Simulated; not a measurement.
# MnCuO2 (C2/m): which magnetic order lies lowest

Aim: compare the state of MnCuO2 (C2/m) with parallel moments with one other state at the same geometry.

Method: DFT PBE, scalar-relativistic, plane waves, PAW.

## 1. The starting structure

It takes space group C2/m (No. 12, monoclinic). Conventional cell: a = 5.724 Å, b = 2.909 Å, c = 5.898 Å, α = 90.00°, β = 103.60°, γ = 90.00°. Mn (site symmetry 2/m) is surrounded by 4 O at 1.94 Å. Cu (site symmetry 2/m) has 2 O at 1.84 Å as nearest neighbours. O (site symmetry m) has 1 Cu at 1.84 Å and 2 Mn at 1.94 Å as nearest neighbours.

As a file:

```cif
data_structure
_symmetry_space_group_name_H-M 'C2/m'
_symmetry_Int_Tables_number 12
_cell_length_a 5.7241
_cell_length_b 2.9087
_cell_length_c 5.8981
_cell_angle_alpha 90.000
_cell_angle_beta 103.602
_cell_angle_gamma 90.000
_cell_volume 95.45
loop_
_atom_site_label
_atom_site_type_symbol
_atom_site_symmetry_multiplicity
_atom_site_Wyckoff_symbol
_atom_site_fract_x
_atom_site_fract_y
_atom_site_fract_z
_atom_site_occupancy
Mn1 Mn 2 a 0.00000 0.00000 0.00000 1
Cu1 Cu 2 d 0.00000 0.50000 0.50000 1
O1 O 4 i 0.59235 0.00000 0.82063 1
```

This cell comes from an earlier session at PBE: 11.931 Å³/atom at 0.02 GPa, on a 14×14×6 mesh.

## 2. Ferromagnetic, larger cell

input.yaml reads:

```yaml
crystal:
  lattice:
    - [1.4211991438, 2.908710603, -5.7243556233]
    - [1.4211991438, -2.908710603, -5.7243556233]
    - [-5.724034642, 0.0, -0.03410746]
  atoms:
    - { symbol: Mn, position: [0.0, 0.0, 0.0], spin: 5.0 }
    - { symbol: Cu, position: [-0.25, -0.25, -0.5], spin: 1.0 }
    - { symbol: O, position: [-0.410316003, -0.410316003, -0.5923544347] }
    - { symbol: O, position: [-0.089683997, -0.089683997, -0.4076455653] }
    - { symbol: Mn, position: [0.75, 0.25, 0.5], spin: 5.0 }
    - { symbol: Cu, position: [0.5, 0.0, 0.0], spin: 1.0 }
    - { symbol: O, position: [0.339683997, -0.160316003, -0.0923544347] }
    - { symbol: O, position: [0.660316003, 0.160316003, 0.0923544347] }
    - { symbol: Mn, position: [0.25, 0.75, 0.5], spin: 5.0 }
    - { symbol: Cu, position: [0.0, 0.5, 0.0], spin: 1.0 }
    - { symbol: O, position: [-0.160316003, 0.339683997, -0.0923544347] }
    - { symbol: O, position: [0.160316003, 0.660316003, 0.0923544347] }
    - { symbol: Mn, position: [0.5, 0.5, 0.0], spin: 5.0 }
    - { symbol: Cu, position: [0.25, 0.25, -0.5], spin: 1.0 }
    - { symbol: O, position: [0.089683997, 0.089683997, -0.5923544347] }
    - { symbol: O, position: [0.410316003, 0.410316003, -0.4076455653] }
basis:
  ecutwfc: 420
  ecutrho_ratio: 4
kpoints:
  mp_grid: { grid: [6, 6, 6] }
hamiltonian:
  xc: pbe
  pseudopotentials: { kind: paw, frozen_core: stored }
scf:
  occupations: { method: gaussian, width: 0.05 }
  lower_state_search: "off"
output:
  forces: true
  stress: true
  eigenvalues: true
  populations: true
magnetization:
  spin_polarized: true
```

Started as:

```sh
dft run input.yaml --threads 4 --pin off --max-ram 10240MiB --backend cpu --events-out ev --progress --plain --runs-dir out
```

What it wrote:

```text
Warning: RAYON_NUM_THREADS=4 ignored (pool sized by the plan → 4); use --threads N
Engine: dft, x86_64-unknown-linux-gnu
Pseudopotentials: kind: paw
Pseudopotential: Mn, paw, valence charge 15, recommended cutoff 420 eV (normal), Mn.paw
Pseudopotential: Cu, paw, valence charge 19, recommended cutoff 420 eV (normal), Cu.paw
Pseudopotential: O, paw, valence charge 6, recommended cutoff 420 eV (normal), O.paw
Functional definition: PBE
  parameter kappa = 0.804
  parameter beta = 0.06672455060314922
  exchange = pbe_x(kappa = kappa, mu = beta*pi^2/3)
  correlation = pbe_c(beta = beta)
Crystal: 16 atoms, lattice volume = 190.898 Å³
Basis set: ecut = 420 eV, 3723 PW (Γ), exchange–correlation on 90×90×80 points (8 copies of the dense FFT grid, shifted against one another)
Bands: 125, of which v1, the nominal top of the filled ones, is band 92 counted from 1 (91 counted from 0)
Symmetry: 16 space group operations
Space group: C2/m (ITA 12), of the structure as read, at distance tolerance 5.8e-5 Å
Magnetic group: BNS 12.58 (UNI 65), of the structure as read, at distance tolerance 5.8e-5 Å
k-points: 68 of 216
Non-local potential: Mn, projectors of the file, l = 0: 3, l = 1: 2, l = 2: 3, l = 3: 1
Non-local potential: Cu, projectors of the file, l = 0: 3, l = 1: 2, l = 2: 3, l = 3: 1
Non-local potential: O, projectors of the file, l = 0: 2, l = 1: 2, l = 2: 1
PAW form: soft (Blöchl's): semilocal exchange-correlation on the pseudo side does not see the compensation charge
PAW one-centre angular grid: Mn, 590 points (default); XC on 64 Gauss nodes
PAW one-centre angular grid: Cu, 590 points (default); XC on 64 Gauss nodes
PAW one-centre angular grid: O, 110 points (default); XC on 64 Gauss nodes
Initial density: superposition of atomic densities (chi_scale 0.1, normalization cell, long waves kept (reshape's long-wave potential 0.20 eV rms))
Starting moments: Σ|m| = 24 μB on 8 of 16 sites
Initial wavefunctions: pseudopotential atomic-orbital guess
Functional: x = pbe(κ = 0.804, μ = 0.2195149727645171), c = pbe(β = 0.06672455060314922)
SCF iter   1: F=—  HF=-46639.025973 eV  |F-HF|=—  |Δ(HF+E_count)|=         —  Δρ=2.12e-1 (↑1.08e-1 ↓2.12e-1)  dr2=1.62e2  dr2_m=1.65e1  M=14.939 μB ∫|m|=14.960 μB  β_m=0.30  ethr=3.10e-3  ⟨swp⟩=5.7  Hψ=56684  notcnv=0  defer=52
preconditioner: auto → Kerker (q_TF=auto, 2.712 Å⁻¹)  [metal: Δε(μ)=0.001 eV  Ē_g=11.199 eV  σ=0.050 eV  W_gap=0.01  n_scr=68 (ndim 8)  ℏωp=29.4 eV  f_vac=0.002  D(μ)=13.84/eV (n_scr^D=158)]
spin=Collinear: Kerker preconditioning applied to the charge; magnetization (m = ρ↑ − ρ↓) channel mixes plain (no charge-response kernel on spin).
SCF iter   2: F=—  HF=-46636.205113 eV  |F-HF|=—  |Δ(HF+E_count)|=    2.82e0  Δρ=1.06e-1 (↑7.18e-2 ↓1.06e-1)  dr2=1.74e1  dr2_m=8.04e0  M=16.000 μB ∫|m|=16.330 μB  β_m=0.30  ethr=3.10e-3  ⟨swp⟩=3.3  Hψ=37096  notcnv=0  defer=2320
preconditioner: auto → Resta (q_TF=auto, 2.712 Å⁻¹)  ε∞=6.9  [insulator: Δε(μ)=0.082 eV  Ē_g=12.105 eV  σ=0.050 eV  W_gap=0.51  n_scr=68 (ndim 8)  ℏωp=29.4 eV  f_vac=0.001  D(μ)=0.36/eV (n_scr^D=0)  ε∞_Penn≈6.9]
spin=Collinear: Resta preconditioning applied to the charge; magnetization (m = ρ↑ − ρ↓) channel mixes plain (no charge-response kernel on spin).
SCF iter   3: F=—  HF=-46633.540569 eV  |F-HF|=—  |Δ(HF+E_count)|=    2.66e0  Δρ=5.22e-2 (↑5.22e-2 ↓4.85e-2)  dr2=1.69e0  dr2_m=3.72e0  M=16.000 μB ∫|m|=16.317 μB  β_m=0.30  ethr=3.10e-3  ⟨swp⟩=2.9  Hψ=34743  notcnv=0  defer=2347
SCF iter   4: F=—  HF=-46634.060413 eV  |F-HF|=—  |Δ(HF+E_count)|=   5.20e-1  Δρ=3.68e-2 (↑3.68e-2 ↓3.24e-2)  dr2=4.05e-1  dr2_m=1.90e0  M=16.000 μB ∫|m|=16.276 μB  β_m=0.30  ethr=9.16e-4  ⟨swp⟩=2.9  Hψ=25548  notcnv=0  defer=2360
SCF iter   5: F=—  HF=-46634.579614 eV  |F-HF|=—  |Δ(HF+E_count)|=   5.19e-1  Δρ=2.71e-2 (↑2.71e-2 ↓2.11e-2)  dr2=2.25e-1  dr2_m=9.49e-1  M=16.000 μB ∫|m|=16.259 μB  β_m=0.30  ethr=2.20e-4  ⟨swp⟩=3.0  Hψ=29577  notcnv=0  defer=2360
SCF iter   6: F=—  HF=-46634.691786 eV  |F-HF|=—  |Δ(HF+E_count)|=   1.12e-1  Δρ=1.79e-2 (↑1.77e-2 ↓1.79e-2)  dr2=5.03e-2  dr2_m=5.45e-1  M=16.000 μB ∫|m|=16.246 μB  β_m=0.30  ethr=1.22e-4  ⟨swp⟩=2.1  Hψ=25901  notcnv=0  defer=2360
SCF iter   7: F=—  HF=-46634.766201 eV  |F-HF|=—  |Δ(HF+E_count)|=   7.44e-2  Δρ=1.34e-2 (↑1.34e-2 ↓1.29e-2)  dr2=7.42e-3  dr2_m=3.01e-1  M=16.000 μB ∫|m|=16.227 μB  β_m=0.30  ethr=2.73e-5  ⟨swp⟩=2.2  Hψ=25044  notcnv=0  defer=2360
Mixer restart at iter 7: flushing history
spin-set hold released at iteration 7 (site moments contracting): the magnetisation degrees of freedom join the quasi-Newton model from the next iteration; the mixer history was flushed
SCF iter   8: F=—  HF=-46634.809299 eV  |F-HF|=—  |Δ(HF+E_count)|=   4.31e-2  Δρ=9.80e-3 (↑9.78e-3 ↓9.80e-3)  dr2=2.25e-3  dr2_m=1.67e-1  M=16.000 μB ∫|m|=16.215 μB  β_m=0.65  ethr=4.03e-6  ⟨swp⟩=2.0  Hψ=25507  notcnv=0  defer=2360
SCF iter   9: F=—  HF=-46634.867787 eV  |F-HF|=—  |Δ(HF+E_count)|=   5.85e-2  Δρ=2.56e-3 (↑2.56e-3 ↓1.30e-3)  dr2=2.20e-2  dr2_m=1.41e-3  M=16.000 μB ∫|m|=16.183 μB  β_m=0.52  ethr=1.22e-6  ⟨swp⟩=2.9  Hψ=30639  notcnv=0  defer=2360
SCF iter  10: F=—  HF=-46634.864402 eV  |F-HF|=—  |Δ(HF+E_count)|=   3.38e-3  Δρ=6.37e-4 (↑5.98e-4 ↓6.37e-4)  dr2=6.30e-4  dr2_m=4.74e-4  M=16.000 μB ∫|m|=16.182 μB  β_m=0.67  ethr=1.22e-6  ⟨swp⟩=2.0  Hψ=28706  notcnv=0  defer=2360
SCF iter  11: F=—  HF=-46634.864971 eV  |F-HF|=—  |Δ(HF+E_count)|=   5.69e-4  Δρ=6.88e-4 (↑5.30e-4 ↓6.88e-4)  dr2=1.59e-3  dr2_m=8.93e-5  M=16.000 μB ∫|m|=16.179 μB  β_m=0.56  ethr=3.43e-7  ⟨swp⟩=2.0  Hψ=28981  notcnv=0  defer=2360
SCF iter  12: F=—  HF=-46634.864710 eV  |F-HF|=—  |Δ(HF+E_count)|=   2.60e-4  Δρ=2.19e-4 (↑2.19e-4 ↓1.31e-4)  dr2=6.75e-5  dr2_m=3.06e-5  M=16.000 μB ∫|m|=16.178 μB  β_m=0.63  ethr=3.43e-7  ⟨swp⟩=2.0  Hψ=27337  notcnv=0  defer=2360
SCF iter  13: F=—  HF=-46634.864045 eV  |F-HF|=—  |Δ(HF+E_count)|=   6.66e-4  Δρ=6.55e-5 (↑6.55e-5 ↓4.03e-5)  dr2=9.92e-6  dr2_m=1.63e-6  M=16.000 μB ∫|m|=16.177 μB  β_m=0.81  ethr=3.67e-8  ⟨swp⟩=2.0  Hψ=22208  notcnv=0  defer=2360
SCF iter  14: F=—  HF=-46634.864049 eV  |F-HF|=—  |Δ(HF+E_count)|=   4.24e-6  Δρ=6.63e-6 (↑6.63e-6 ↓5.19e-6)  dr2=2.64e-7  dr2_m=7.18e-9  M=16.000 μB ∫|m|=16.177 μB  β_m=0.91  ethr=5.39e-9  ⟨swp⟩=2.0  Hψ=22081  notcnv=0  defer=2360
SCF iter  15: F=—  HF=-46634.864049 eV  |F-HF|=—  |Δ(HF+E_count)|=   1.96e-7  Δρ=5.02e-6 (↑5.02e-6 ↓4.87e-6)  dr2=1.45e-7  dr2_m=1.00e-9  M=16.000 μB ∫|m|=16.177 μB  β_m=0.95  ethr=5.43e-11  ⟨swp⟩=9.3  Hψ=66727  notcnv=0
SCF iter  16: F=-46634.864049 eV  HF=-46634.864049 eV  |F-HF|=1.69e-8  |Δ(HF+E_count)|=   9.20e-9  Δρ=2.28e-6 (↑2.28e-6 ↓1.59e-6)  dr2=2.11e-8  dr2_m=5.16e-10  M=16.000 μB ∫|m|=16.177 μB  ethr=5.43e-11  ⟨swp⟩=3.0  Hψ=41207  notcnv=0
SCF 1 converged in 16 iterations: F = -46634.864049 eV  dr2 = 2.11e-8
SCF converged after 16 iterations
Magnetization: 16.0000 μB (100.0000 up, 84.0000 down)
Absolute magnetization: 16.2351 μB (∫|ρ↑−ρ↓|, with the PAW one-centre terms)
Spin contamination: 0.1855 ħ² per cell (⟨S²⟩ above its minimum at these occupations)
Per-site moments (μB) at R_I (Å): [(3.225721931078522, 0.8016629511252781), (0.009606290460359289, 0.7590035466661315), (0.0675680467016419, 0.7590035466661322), (0.06756804670164178, 0.7590035466661315), (3.2257219310785223, 0.8016629511252781), (0.009606290460359315, 0.759003546666132), (0.06756804670164208, 0.759003546666132), (0.06756804670164243, 0.759003546666132), (3.2257219310785215, 0.8016629511252781), (0.009606290460358997, 0.759003546666132), (0.06756804670164207, 0.759003546666132), (0.0675680467016423, 0.759003546666132), (3.225721931078521, 0.8016629511252782), (0.009606290460359193, 0.7590035466661319), (0.06756804670164208, 0.7590035466661321), (0.06756804670164157, 0.7590035466661319)]
Free energy (F): -46634.864049 eV
Harris-Foulkes:  -46634.864049 eV  (|F-HF|=1.69e-8)
Internal energy: -46634.863969 eV  (E = F + TS)
E sigma→0 (E₀):  -46634.864009 eV
Entropy (-TS):   -0.000080 eV (-0.005 meV/atom)
Fermi energy:    10.843403 eV
--- Per-component energies (eV) ---
  E_band       = -3105.393182
  E_kinetic    = 3784.189049
  E_local      = -31026.114875  (includes V_loc(G=0)·N_el)
  E_nonlocal   = 2945.159196
  E_hartree    = 13137.830588
  E_xc         = -1386.962938
  E_vxc        = -1775.633041  (∫ρ·V_xc dr)
  E_paw        = -13131.733518  (= ΣΔE_a)
  E_vpaw       = -3308.678192  (= ΣTr[D̂ρ^β])
  E_aug_tail   = 0.020538  (compensation charges beyond the density's cutoff)
  E_ewald      = -20957.252009
  E_smearing   = -0.000080  (= −TS)
  E_closure    = 0.000000  (closes the sum)
  Σ components = -46634.864049   (vs F -46634.864049, Δ=0.00e0)
--- Forces (eV/Å), atoms counted from 1 ---
  atom   1  Mn     0.00000000     0.00000000     0.00000000
  atom   2  Cu    -0.00000000     0.00000000    -0.00000000
  atom   3  O      0.00149522     0.00000000     0.00034005
  atom   4  O     -0.00149522    -0.00000000    -0.00034005
  atom   5  Mn     0.00000000    -0.00000000     0.00000000
  atom   6  Cu     0.00000000     0.00000000     0.00000000
  atom   7  O      0.00149522     0.00000000     0.00034005
  atom   8  O     -0.00149522    -0.00000000    -0.00034005
  atom   9  Mn    -0.00000000    -0.00000000     0.00000000
  atom  10  Cu     0.00000000     0.00000000     0.00000000
  atom  11  O      0.00149522     0.00000000     0.00034005
  atom  12  O     -0.00149522    -0.00000000    -0.00034005
  atom  13  Mn     0.00000000     0.00000000     0.00000000
  atom  14  Cu     0.00000000     0.00000000    -0.00000000
  atom  15  O      0.00149522     0.00000000     0.00034005
  atom  16  O     -0.00149522    -0.00000000    -0.00034005
  max |Σ_I F_I| component: 2.43e-17 eV/Å
--- Stress (GPa, compression-positive) ---
       -0.001149       0.000000       0.008150
        0.000000       0.023971       0.000000
        0.008152       0.000000       0.026373
  P = ⅓ Tr σ = 0.0164 GPa (0.164 kbar)
--- Band table (eV; the first three rows and the last of 136) ---
  k-point 0 ↑: bands = ["-101.5474", "-101.5472", "-101.5467", "-101.5467", "-71.4700", "-71.4668", "-71.4612", "-71.4612", "-59.1276", "-59.1272", "-59.1265", "-59.1265", "-58.8662", "-58.8662", "-58.8556", "-58.8548", "-58.8244", "-58.8214", "-58.8214", "-58.8201", "-40.3063", "-40.3063", "-40.2653", "-40.2594", "-40.2478", "-40.2478", "-40.2178", "-40.2109", "-40.0723", "-40.0512", "-40.0512", "-40.0434", "-9.5678", "-8.8592", "-8.4873", "-8.4873", "-8.3823", "-8.3823", "-8.3224", "-8.2315", "2.3491", "2.6583", "3.5988", "3.5988", "3.6601", "3.6601", "4.2822", "4.3791", "4.4438", "4.5129", "4.5745", "4.8033", "4.8033", "5.1609", "5.1609", "5.6353", "5.6353", "5.7543", "5.7543", "6.4315", "6.5041", "6.7090", "6.8733", "7.2042", "7.4895", "7.5033", "7.5498", "7.6636", "7.6636", "7.7575", "7.8255", "8.0969", "8.0969", "8.1174", "8.1174", "8.1200", "8.2013", "8.2037", "8.2037", "8.2649", "8.3216", "8.3958", "8.5261", "8.5300", "8.5300", "8.5358", "8.5632", "8.5632", "8.5811", "8.8756", "8.9326", "8.9681", "8.9681", "9.2719", "9.9778", "9.9778", "10.0066", "10.0066", "10.1710", "10.8033", "11.4309", "11.4309", "12.2053", "12.2466", "12.3010", "12.9736", "13.8574", "13.8574", "15.9091", "16.2477", "17.4378", "17.4378", "17.9611", "19.0545", "19.1565", "19.1565", "19.7843", "19.7843", "20.8442", "20.8442", "20.8519", "21.7963", "21.8754", "22.1574", "22.1574"]
  k-point 1 ↑: bands = ["-101.5474", "-101.5472", "-101.5467", "-101.5467", "-71.4698", "-71.4671", "-71.4612", "-71.4612", "-59.1275", "-59.1272", "-59.1265", "-59.1265", "-58.8662", "-58.8662", "-58.8555", "-58.8548", "-58.8241", "-58.8214", "-58.8214", "-58.8204", "-40.3065", "-40.3065", "-40.2648", "-40.2597", "-40.2477", "-40.2477", "-40.2173", "-40.2113", "-40.0705", "-40.0510", "-40.0510", "-40.0454", "-9.5271", "-8.9194", "-8.4946", "-8.4946", "-8.3741", "-8.3741", "-8.3062", "-8.2332", "2.4010", "2.6819", "3.3720", "3.3720", "3.8626", "3.8626", "4.2386", "4.3630", "4.3960", "4.5661", "4.5943", "4.7491", "4.7491", "5.1440", "5.1440", "5.6163", "5.6163", "5.9793", "5.9793", "6.4847", "6.5498", "6.5975", "6.8751", "7.1736", "7.2164", "7.3508", "7.5823", "7.5823", "7.7287", "7.8372", "7.8932", "8.1008", "8.1008", "8.1207", "8.1207", "8.1356", "8.1415", "8.1415", "8.2172", "8.2705", "8.4120", "8.4720", "8.4835", "8.4835", "8.5277", "8.5396", "8.5954", "8.6726", "8.6726", "8.8542", "8.9442", "8.9442", "9.0226", "9.2428", "9.7353", "9.7353", "9.8240", "10.2714", "10.2714", "10.6622", "11.4802", "11.4802", "12.2020", "12.2375", "12.3939", "13.2090", "13.7734", "13.7734", "16.0925", "16.5088", "17.2240", "17.2240", "18.0323", "18.9822", "19.2609", "19.2609", "19.6949", "19.6949", "20.8159", "21.0421", "21.0421", "21.0501", "22.2213", "22.2213", "22.5275"]
  k-point 2 ↑: bands = ["-101.5474", "-101.5473", "-101.5467", "-101.5467", "-71.4692", "-71.4676", "-71.4612", "-71.4612", "-59.1275", "-59.1273", "-59.1265", "-59.1265", "-58.8663", "-58.8663", "-58.8554", "-58.8550", "-58.8233", "-58.8214", "-58.8214", "-58.8211", "-40.3070", "-40.3070", "-40.2635", "-40.2605", "-40.2475", "-40.2475", "-40.2160", "-40.2126", "-40.0654", "-40.0510", "-40.0508", "-40.0508", "-9.4129", "-9.0676", "-8.5070", "-8.5070", "-8.3601", "-8.3601", "-8.2763", "-8.2394", "2.5303", "2.7090", "3.1707", "3.1707", "4.0306", "4.0306", "4.1458", "4.2054", "4.4400", "4.5395", "4.6985", "4.6985", "4.8733", "5.0056", "5.0056", "5.7496", "5.7496", "6.0073", "6.3345", "6.3345", "6.6088", "6.7053", "6.9004", "7.1421", "7.1584", "7.2438", "7.4219", "7.4219", "7.7728", "7.8541", "8.0191", "8.0191", "8.0537", "8.1101", "8.1101", "8.1327", "8.1327", "8.1590", "8.2134", "8.2680", "8.4078", "8.4078", "8.4746", "8.5320", "8.5409", "8.6446", "8.7545", "8.7889", "8.7889", "8.7964", "8.9107", "8.9107", "9.0037", "9.2540", "9.3874", "9.5721", "9.5721", "10.2811", "10.5057", "10.5057", "11.5810", "11.5810", "12.1974", "12.2174", "12.6883", "13.3468", "13.5836", "13.5836", "16.7512", "16.9983", "16.9983", "17.0777", "18.2948", "18.6430", "18.6430", "18.9036", "19.8960", "20.5481", "20.5481", "21.0179", "21.1471", "21.1471", "21.3671", "22.3026", "22.3026"]
  k-point 67 ↓: bands = ["-101.5392", "-101.5392", "-101.5386", "-101.5386", "-67.3737", "-67.3737", "-67.3651", "-67.3651", "-59.1110", "-59.1110", "-59.1101", "-59.1101", "-58.8723", "-58.8723", "-58.8612", "-58.8612", "-58.8063", "-58.8063", "-58.8054", "-58.8054", "-36.5387", "-36.5387", "-36.4595", "-36.4595", "-36.4392", "-36.4392", "-36.4249", "-36.4249", "-35.6285", "-35.6285", "-35.6195", "-35.6195", "-8.9437", "-8.9437", "-8.3605", "-8.3605", "-8.2708", "-8.2708", "-8.1902", "-8.1902", "3.8565", "3.8565", "4.0632", "4.0632", "4.0980", "4.0980", "4.1600", "4.1600", "5.2133", "5.2133", "5.4310", "5.4310", "5.7224", "5.7224", "5.8525", "5.8525", "6.1299", "6.1299", "6.2397", "6.2397", "6.2509", "6.2509", "6.6947", "6.6947", "7.6053", "7.6053", "7.9140", "7.9140", "8.4903", "8.4903", "8.7310", "8.7310", "8.8591", "8.8591", "8.9089", "8.9089", "8.9982", "8.9982", "9.0969", "9.0969", "9.2066", "9.2066", "9.9253", "9.9253", "11.0903", "11.0903", "11.3983", "11.3983", "11.9551", "11.9551", "12.0875", "12.0875", "12.2227", "12.2227", "12.3254", "12.3254", "12.4866", "12.4866", "13.0570", "13.0570", "13.5158", "13.5158", "13.7068", "13.7068", "13.8807", "13.8807", "13.8891", "13.8891", "16.1582", "16.1582", "17.4093", "17.4093", "19.1841", "19.1841", "20.8890", "20.8890", "20.9381", "20.9381", "21.3572", "21.3572", "21.4817", "21.4817", "21.8369", "21.8369", "23.1097"]
--- Löwdin populations: 16 sites ---
  site symbol       q [e]    m [muB]
     0     Mn     13.6775     3.7223
     1     Cu     18.4065     0.0351
     2      O      6.8654     0.1072
     3      O      6.8654     0.1072
     4     Mn     13.6775     3.7223
     5     Cu     18.4065     0.0351
     6      O      6.8654     0.1072
     7      O      6.8654     0.1072
     8     Mn     13.6775     3.7223
     9     Cu     18.4065     0.0351
    10      O      6.8654     0.1072
    11      O      6.8654     0.1072
    12     Mn     13.6775     3.7223
    13     Cu     18.4065     0.0351
    14      O      6.8654     0.1072
    15      O      6.8654     0.1072
  spilling = 0.004027 (of n_electrons = 184.000000)
```

Wall time 3.3 min (4 threads of AMD EPYC (Zen 3), shared host); peak memory 2.3 GiB.

Read off: volume 11.931 Å³/atom, pressure 0.02 GPa, gap on the mesh 0.09 eV, moments in the atoms' spheres Mn 3.23; O 0.07 μB.

(Continued in part 2 of 3.)
